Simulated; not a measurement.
# SeF+ (triplet): correlated methods under varied settings

Aim: run SeF+ (triplet) at one geometry under a spread of methods and options, and see what each costs and gives.

Program: an electronic-structure code, Gaussian basis. Level of theory: the settings change from run to run. These are calculated values, not measurements.

11 further runs of the same task are left out: 1 that didn't finish, 10 set aside as unsound or not needed.

## (1) The geometry

The geometry is a PBE0/def2-TZVP stationary point (not a proven minimum) of the parent state, kept for this charge and spin. No spin-orbit coupling is included. The filled d shell of Se may be among the frozen orbitals whatever the setting's name suggests; the logs give the count.

2 atoms, charge 1, spin multiplicity 3.

Atoms are counted from 1 here; the program's logs count them from 0.

Bond lengths: F1–Se2 1.738 Å.

## (2) HF/STO-3G

File in.yaml:

```yaml
crystal:
  periodic: [false, false, false]
  atoms:
    - {symbol: F, position_ang: [0.000000, 0.000000, 0.000000]}
    - {symbol: Se, position_ang: [0.000000, 0.000000, 1.737500]}
basis:
  gaussian: {orbitals: STO-3G}
total_charge: 1
magnetization: {spin_polarized: true, initial_magnetization: 2}
hamiltonian: {xc: hf}
output: {orbitals: {seedname: orbitals}}
```

Run with:

```bash
$ dft run in.yaml --threads 1 --pin off --events-out ev --progress --plain --max-ram 2393MiB
```

The program printed:

```text
Functional definition: HF
  name "HF"
  cite "Fock, Z. Phys. 61, 126 (1930) doi:10.1007/BF01340294"
  parent pbe
  exchange = exact_x
  correlation = 0
247 factors; integrals over basis functions are off by at most 1.7e-5 eV
mean field evaluation 1: about -67243.3756 eV, gradient 1.7e1 eV
mean field evaluation 2: about -67243.4218 eV, gradient 1.7e1 eV
mean field evaluation 4: about -67246.9038 eV, gradient 2.0e0 eV
mean field evaluation 8: about -67247.1613 eV, gradient 5.4e-1 eV
mean field evaluation 16: about -67245.4434 eV, gradient 2.4e0 eV
mean field -67247.16381106 eV, -2471.2876882916 hartree, gradient 3.7e-5 eV, S^2 2.067147; 0 other end points of the search recorded, 0 dependent functions left out
reference -67247.16381106 eV, -2471.2876882916 hartree; 22, 20 occupied and 1, 3 virtual orbitals, 247 factors
Total energy: -67247.16381106 eV, -2471.2876882916 hartree
```

Run time: 0.24 s. Hardware: 1 thread of Arm Neoverse N1, shared host.

From the report: ⟨S²⟩ of the determinant 2.067 (pure triplet: 2.00).

## (3) CASSCF(10,7)/6-31G

File in.yaml:

```yaml
crystal:
  periodic: [false, false, false]
  atoms:
    - {symbol: F, position_ang: [0.000000, 0.000000, 0.000000]}
    - {symbol: Se, position_ang: [0.000000, 0.000000, 1.737500]}
basis:
  gaussian: {orbitals: 6-31G}
total_charge: 1
magnetization: {spin_polarized: false, initial_magnetization: 2}
hamiltonian: {pseudopotentials: {relativity: scalar}}
correlation: {active_space: {window: {electrons: 10, orbitals: 7}, states: [{multiplicity: 3, weights: [0.5, 1]}, {multiplicity: 5, weights: [1]}]}}
accuracy: high
```

Same command.

The program printed:

```text
Functional definition: HF
  name "HF"
  cite "Fock, Z. Phys. 61, 126 (1930) doi:10.1007/BF01340294"
  parent pbe
  exchange = exact_x
  correlation = 0
566 factors; integrals over basis functions are off by at most 3.7e-9 eV
mean field evaluation 1: about -68590.3553 eV, gradient 5.7e1 eV
mean field evaluation 2: about -68590.3698 eV, gradient 5.7e1 eV
mean field evaluation 4: about -68595.8868 eV, gradient 1.8e1 eV
mean field evaluation 8: about -68596.6790 eV, gradient 5.2e-1 eV
mean field evaluation 16: about -68596.6825 eV, gradient 1.5e-6 eV
mean field evaluation 32: about -68596.6604 eV, gradient 5.2e-1 eV
mean field -68596.68253421 eV, -2520.8815866308 hartree, gradient 2.4e-8 eV, S^2 2.000000; 0 other end points of the search recorded, 0 dependent functions left out
reference -68596.68253421 eV, -2520.8815866308 hartree; 22, 20 occupied and 16, 18 virtual orbitals, 566 factors
state -68597.82940894 eV, -2520.9237334998 hartree
state -68593.73557502 eV, -2520.7732878780 hartree
state -68592.02636784 eV, -2520.7104756726 hartree
Total energy: -68593.87065893 eV, -2520.7782521202 hartree
Relativity: scalar
```

Run time: 3 s. Hardware: 1 thread of Arm Neoverse N1, shared host.

From the report: 441 determinants; active occupations (of the averaged states) 2.00, 1.98, 1.95, 1.51, 1.02, 0.85, 0.70.

## (4) CASCI(10,6)/cc-pVDZ

File in.yaml:

```yaml
crystal:
  periodic: [false, false, false]
  atoms:
    - {symbol: F, position_ang: [0.000000, 0.000000, 0.000000]}
    - {symbol: Se, position_ang: [0.000000, 0.000000, 1.737500]}
basis:
  gaussian: {orbitals: cc-pVDZ}
total_charge: 1
magnetization: {spin_polarized: false, initial_magnetization: 2}
correlation: {active_space: {window: {electrons: 10, orbitals: 6}, fixed_orbitals: true}}
scf: {lower_state_search: off}
```

Same command.

The program printed (excerpt; [...] marks lines left out):

```text
Functional definition: HF
  name "HF"
  cite "Fock, Z. Phys. 61, 126 (1930) doi:10.1007/BF01340294"
  parent pbe
[...]
458 factors; integrals over basis functions are off by at most 7.5e-4 eV
[...]
mean field -67997.68923038 eV, -2498.8689887274 hartree, gradient 1.3e-6 eV, S^2 2.000000; 0 other end points of the search recorded, 0 dependent functions left out
reference -67997.68923038 eV, -2498.8689887274 hartree; 22, 20 occupied and 19, 21 virtual orbitals, 458 factors
state -67997.70331009 eV, -2498.8695061471 hartree
Total energy: -67997.70331009 eV, -2498.8695061471 hartree
Checks for a lower state left out: stability, starts, cluster_reference, orbital_swaps, neighbouring_geometries, increment
```

Run time: 0.6 s. Hardware: 1 thread of Arm Neoverse N1, shared host.

From the report: 8 determinants; active occupations 2.00, 2.00, 2.00, 2.00, 1.00, 1.00.

## (5) NEVPT2(2,4)/cc-pVDZ

Edit in.yaml of step 4 so:

```diff
@@ -9,3 +9,2 @@
 magnetization: {spin_polarized: false, initial_magnetization: 2}
-correlation: {active_space: {window: {electrons: 10, orbitals: 6}, fixed_orbitals: true}}
-scf: {lower_state_search: off}
+correlation: {method: sc_nevpt2, electrons: outside_noble_gas, active_space: {window: {electrons: 2, orbitals: 4}}}
```

The command is unchanged.

The program printed:

```text
Functional definition: HF
  name "HF"
  cite "Fock, Z. Phys. 61, 126 (1930) doi:10.1007/BF01340294"
  parent pbe
  exchange = exact_x
  correlation = 0
458 factors; integrals over basis functions are off by at most 7.5e-4 eV
mean field evaluation 1: about -67991.1532 eV, gradient 5.8e1 eV
mean field evaluation 2: about -67991.2520 eV, gradient 5.7e1 eV
mean field evaluation 4: about -67996.9773 eV, gradient 1.6e1 eV
mean field evaluation 8: about -67997.6807 eV, gradient 1.2e0 eV
mean field evaluation 16: about -67997.6892 eV, gradient 1.3e-6 eV
mean field evaluation 32: about -67997.5068 eV, gradient 4.4e0 eV
mean field -67997.68923038 eV, -2498.8689887274 hartree, gradient 1.3e-6 eV, S^2 2.000000; 0 other end points of the search recorded, 0 dependent functions left out
reference -67997.68923038 eV, -2498.8689887274 hartree; 22, 20 occupied and 19, 21 virtual orbitals, 458 factors
state -67997.80699084 eV, -2498.8733163442 hartree
state -67997.80699084 eV, -2498.8733163442 hartree; corrected -68005.26271211 eV, -2499.1473090475 hartree
Total energy: -68005.26271211 eV, -2499.1473090475 hartree
```

It took 2.6 s on 1 thread of Arm Neoverse N1, shared host.

From the report: 4 determinants; active occupations 1.00, 1.00, 0.00, 0.00.

## (6) CCSD on ROHF/def2-mTZVP

File in.yaml:

```yaml
crystal:
  periodic: [false, false, false]
  atoms:
    - {symbol: F, position_ang: [0.000000, 0.000000, 0.000000]}
    - {symbol: Se, position_ang: [0.000000, 0.000000, 1.737500]}
basis:
  gaussian: {orbitals: def2-mTZVP}
total_charge: 1
magnetization: {spin_polarized: false, initial_magnetization: 2}
correlation: {method: ccsd, electrons: outside_noble_gas}
```

Launched as before.

The program printed (excerpt; [...] marks lines left out):

```text
Functional definition: HF
  name "HF"
  cite "Fock, Z. Phys. 61, 126 (1930) doi:10.1007/BF01340294"
  parent pbe
[...]
472 factors; integrals over basis functions are off by at most 9.2e-4 eV
[...]
mean field -67999.61001846 eV, -2498.9395763871 hartree, gradient 4.6e-6 eV, S^2 2.000000; 0 other end points of the search recorded, 0 dependent functions left out
[...]
15 core orbitals not correlated: weight in the atoms' cores, before any rotation towards them, 1.000 or more for the frozen orbitals, at most 0.000 for the correlated occupied ones
reference -67999.61001846 eV, -2498.9395763871 hartree; 7, 5 occupied and 33, 35 virtual orbitals, 472 factors
second order -7.89122151 eV of doubles, -0.08495615 eV of singles
cycle   1  -7.84626248 eV  change    1.3e-1 eV  update   1.1e-1
[...]
cycle  12  -8.23812262 eV  change   -3.8e-6 eV  update   3.7e-6
Total energy: -68007.84814108 eV, -2499.2423218095 hartree
```

Run time: 3.9 s. Hardware: 1 thread of Arm Neoverse N1, shared host.

From the report: correlation -8.2381 eV; T1 0.030; largest double amplitude 0.08.

## (7) BCCD on UHF/def2-SVPD

File in.yaml:

```yaml
crystal:
  periodic: [false, false, false]
  atoms:
    - {symbol: F, position_ang: [0.000000, 0.000000, 0.000000]}
    - {symbol: Se, position_ang: [0.000000, 0.000000, 1.737500]}
basis:
  gaussian: {orbitals: def2-SVPD, point_charges: [{charge: -1.00, position_ang: [4.819, -0.573, -0.099]}]}
total_charge: 1
magnetization: {spin_polarized: true, initial_magnetization: 2}
correlation: {method: bccd, electrons: outside_noble_gas}
scf: {lower_state_search: off}
```

Launched as before.

The program printed (excerpt; [...] marks lines left out):

```text
Functional definition: HF
  name "HF"
  cite "Fock, Z. Phys. 61, 126 (1930) doi:10.1007/BF01340294"
  parent pbe
[...]
612 factors; integrals over basis functions are off by at most 9.6e-4 eV
[...]
mean field -67991.31016420 eV, -2498.6345623689 hartree, gradient 4.3e-6 eV, S^2 2.017160; 0 other end points of the search recorded, 0 dependent functions left out
15 core orbitals not correlated: weight in the atoms' cores, before any rotation towards them, 1.000 or more for the frozen orbitals, at most 0.000 for the correlated occupied ones
reference -67991.31016420 eV, -2498.6345623689 hartree; 7, 5 occupied and 42, 44 virtual orbitals, 612 factors
second order -7.74495699 eV of doubles, -0.00000000 eV of singles
cycle   1  -7.67417822 eV  change    7.1e-2 eV  update   1.1e-1
[...]
cycle  13  -8.05287911 eV  change    7.3e-6 eV  update   3.8e-6
Total energy: -67999.36304331 eV, -2498.9305002177 hartree
Checks for a lower state left out: stability, starts, cluster_reference, orbital_swaps, neighbouring_geometries, increment
```

Run time: 3.9 s. Hardware: 1 thread of Arm Neoverse N1, shared host.

From the report: ⟨S²⟩ of the determinant 2.017 (pure triplet: 2.00); correlation -8.0529 eV; largest double amplitude 0.07.

## (8) BCCD on ROHF/STO-3G

File in.yaml:

```yaml
crystal:
  periodic: [false, false, false]
  atoms:
    - {symbol: F, position_ang: [0.000000, 0.000000, 0.000000]}
    - {symbol: Se, position_ang: [0.000000, 0.000000, 1.737500]}
basis:
  gaussian: {orbitals: STO-3G}
total_charge: 1
magnetization: {spin_polarized: false, initial_magnetization: 2}
correlation: {method: bccd, electrons: outside_noble_gas}
scf: {lower_state_search: off}
output: {forces: true}
```

Same command.

The program printed (excerpt; [...] marks lines left out):

```text
Functional definition: HF
  name "HF"
  cite "Fock, Z. Phys. 61, 126 (1930) doi:10.1007/BF01340294"
  parent pbe
[...]
247 factors; integrals over basis functions are off by at most 1.7e-5 eV
[...]
mean field -67247.04915590 eV, -2471.2834747925 hartree, gradient 1.7e-6 eV, S^2 2.000000; 0 other end points of the search recorded, 0 dependent functions left out
15 core orbitals not correlated: weight in the atoms' cores, before any rotation towards them, 0.994 or more for the frozen orbitals, at most 0.006 for the correlated occupied ones
reference -67247.04915590 eV, -2471.2834747925 hartree; 7, 5 occupied and 1, 3 virtual orbitals, 247 factors
second order -1.26737227 eV of doubles, -0.02925863 eV of singles
cycle   1  -1.53590951 eV  change   -2.4e-1 eV  update   1.0e-1
[...]
cycle  14  -1.71906936 eV  change    2.2e-6 eV  update   1.6e-6
[...]
Total energy: -67248.76822526 eV, -2471.3466494261 hartree
Atom 0 at     0.000000     0.000000     0.000000 Å, force    -0.000000    -0.000000    -0.639229 eV/Å
Atom 1 at     0.000000     0.000000     1.737500 Å, force     0.000000    -0.000000     0.639229 eV/Å
Dipole moment:    -0.000000     0.000000     0.053551 e Å
Checks for a lower state left out: starts, cluster_reference, orbital_swaps, neighbouring_geometries, increment
```

Wall time 0.57 s (1 thread of Arm Neoverse N1, shared host).

From the report: correlation -1.7191 eV; largest double amplitude 0.12.

## (9) CCSD on ROHF/def2-SVPD

File in.yaml:

```yaml
crystal:
  periodic: [false, false, false]
  atoms:
    - {symbol: F, position_ang: [0.000000, 0.000000, 0.000000]}
    - {symbol: Se, position_ang: [0.000000, 0.000000, 1.737500]}
basis:
  gaussian: {orbitals: def2-SVPD}
total_charge: 1
magnetization: {spin_polarized: false, initial_magnetization: 2}
correlation: {method: ccsd, electrons: outside_noble_gas}
scf: {omitted_lower_state_checks: [cluster_reference]}
output: {forces: true}
```

Same command.

The program printed (excerpt; [...] marks lines left out):

```text
Functional definition: HF
  name "HF"
  cite "Fock, Z. Phys. 61, 126 (1930) doi:10.1007/BF01340294"
  parent pbe
[...]
612 factors; integrals over basis functions are off by at most 9.6e-4 eV
[...]
mean field -67988.38229452 eV, -2498.5269651428 hartree, gradient 3.0e-6 eV, S^2 2.000000; 0 other end points of the search recorded, 0 dependent functions left out
15 core orbitals not correlated: weight in the atoms' cores, before any rotation towards them, 1.000 or more for the frozen orbitals, at most 0.000 for the correlated occupied ones
reference -67988.38229452 eV, -2498.5269651428 hartree; 7, 5 occupied and 42, 44 virtual orbitals, 612 factors
second order -7.82726147 eV of doubles, -0.08375899 eV of singles
cycle   1  -7.86781936 eV  change    4.5e-2 eV  update   1.1e-1
[...]
cycle  13  -8.25366762 eV  change    1.5e-6 eV  update   1.4e-6
[...]
Total energy: -67996.63596213 eV, -2498.8302818332 hartree
Atom 0 at     0.000000     0.000000     0.000000 Å, force    -0.000000    -0.000000     1.262109 eV/Å
Atom 1 at     0.000000     0.000000     1.737500 Å, force     0.000000     0.000000    -1.262109 eV/Å
Dipole moment:     0.000000     0.000000     0.525037 e Å
Checks for a lower state left out: cluster_reference
```

Wall time 10 s (1 thread of Arm Neoverse N1, shared host).

From the report: correlation -8.2537 eV; T1 0.030; largest double amplitude 0.07.

## (10) CCSD on UHF/pcseg-2

File in.yaml:

```yaml
crystal:
  periodic: [false, false, false]
  atoms:
    - {symbol: F, position_ang: [0.000000, 0.000000, 0.000000]}
    - {symbol: Se, position_ang: [0.000000, 0.000000, 1.737500]}
basis:
  gaussian: {orbitals: pcseg-2}
total_charge: 1
magnetization: {spin_polarized: true, initial_magnetization: 2}
correlation: {method: ccsd, electrons: outside_noble_gas}
scf: {lower_state_search: full}
output: {forces: true}
```

The command is unchanged.

The program printed (excerpt; [...] marks lines left out):

```text
Functional definition: HF
  name "HF"
  cite "Fock, Z. Phys. 61, 126 (1930) doi:10.1007/BF01340294"
  parent pbe
[...]
476 factors; integrals over basis functions are off by at most 1.3e-3 eV
[...]
mean field -68000.39116859 eV, -2498.9682831251 hartree, gradient 5.1e-6 eV, S^2 2.018280; 2 other end points of the search recorded, 0 dependent functions left out
15 core orbitals not correlated: weight in the atoms' cores, before any rotation towards them, 1.000 or more for the frozen orbitals, at most 0.000 for the correlated occupied ones
reference -68000.39116859 eV, -2498.9682831251 hartree; 7, 5 occupied and 51, 53 virtual orbitals, 476 factors
second order -9.52333738 eV of doubles, -0.00000000 eV of singles
cycle   1  -9.43930895 eV  change    8.4e-2 eV  update   1.0e-1
[...]
cycle  14  -9.85424537 eV  change   -8.0e-7 eV  update   8.5e-7
[...]
Total energy: -68010.24541396 eV, -2499.3304199629 hartree
Atom 0 at     0.000000     0.000000     0.000000 Å, force     0.000000    -0.000000     2.487469 eV/Å
Atom 1 at     0.000000     0.000000     1.737500 Å, force    -0.000000     0.000000    -2.487469 eV/Å
Dipole moment:    -0.000000     0.000000     0.504082 e Å
```

It took 21 s on 1 thread of Arm Neoverse N1, shared host.

From the report: ⟨S²⟩ of the determinant 2.018 (pure triplet: 2.00); correlation -9.8542 eV; T1 0.027; largest double amplitude 0.08.

## (11) All runs side by side

Where basis and cores are those of an earlier UCCSDT(Q)/cc-pVDZ run (-68005.8877 eV), and the state is the same kind, the miss against it is given.

```
                                                      level         correlated  functions  energy (eV)  from UCCSDT(Q) (meV)    time
                                                  HF/STO-3G                            23  -67247.1638                        0.24 s
CASSCF(10,7)/6-31G (mean of several states, relativity set)                            38  -68593.8707                           3 s
                                        CASCI(10,6)/cc-pVDZ                            41  -67997.7033                8184.4   0.6 s
                                        NEVPT2(2,4)/cc-pVDZ  outside noble gas         41  -68005.2627                 625.0   2.6 s
                                    CCSD on ROHF/def2-mTZVP  outside noble gas         55  -68007.8481                         3.9 s
              BCCD on UHF/def2-SVPD (beside a point charge)  outside noble gas         64  -67999.3630                         3.9 s
                                        BCCD on ROHF/STO-3G  outside noble gas         23  -67248.7682                        0.57 s
                                     CCSD on ROHF/def2-SVPD  outside noble gas         64  -67996.6360                          10 s
                                        CCSD on UHF/pcseg-2  outside noble gas         73  -68010.2454                          21 s
```

## (12) Outcome

| quantity | value |
| --- | --- |
| runs | 9 |
| quickest | HF/STO-3G, 0.24 s |
| slowest | CCSD on UHF/pcseg-2, 21 s |

In words: Total energies in different bases, with other cores or another treatment of relativity can't be set against each other. CCSD on UHF/pcseg-2 took 86 times as long as HF/STO-3G; the jobs differ in more than the method. Hartree-Fock, CASSCF and CASCI lack dynamic correlation by design.
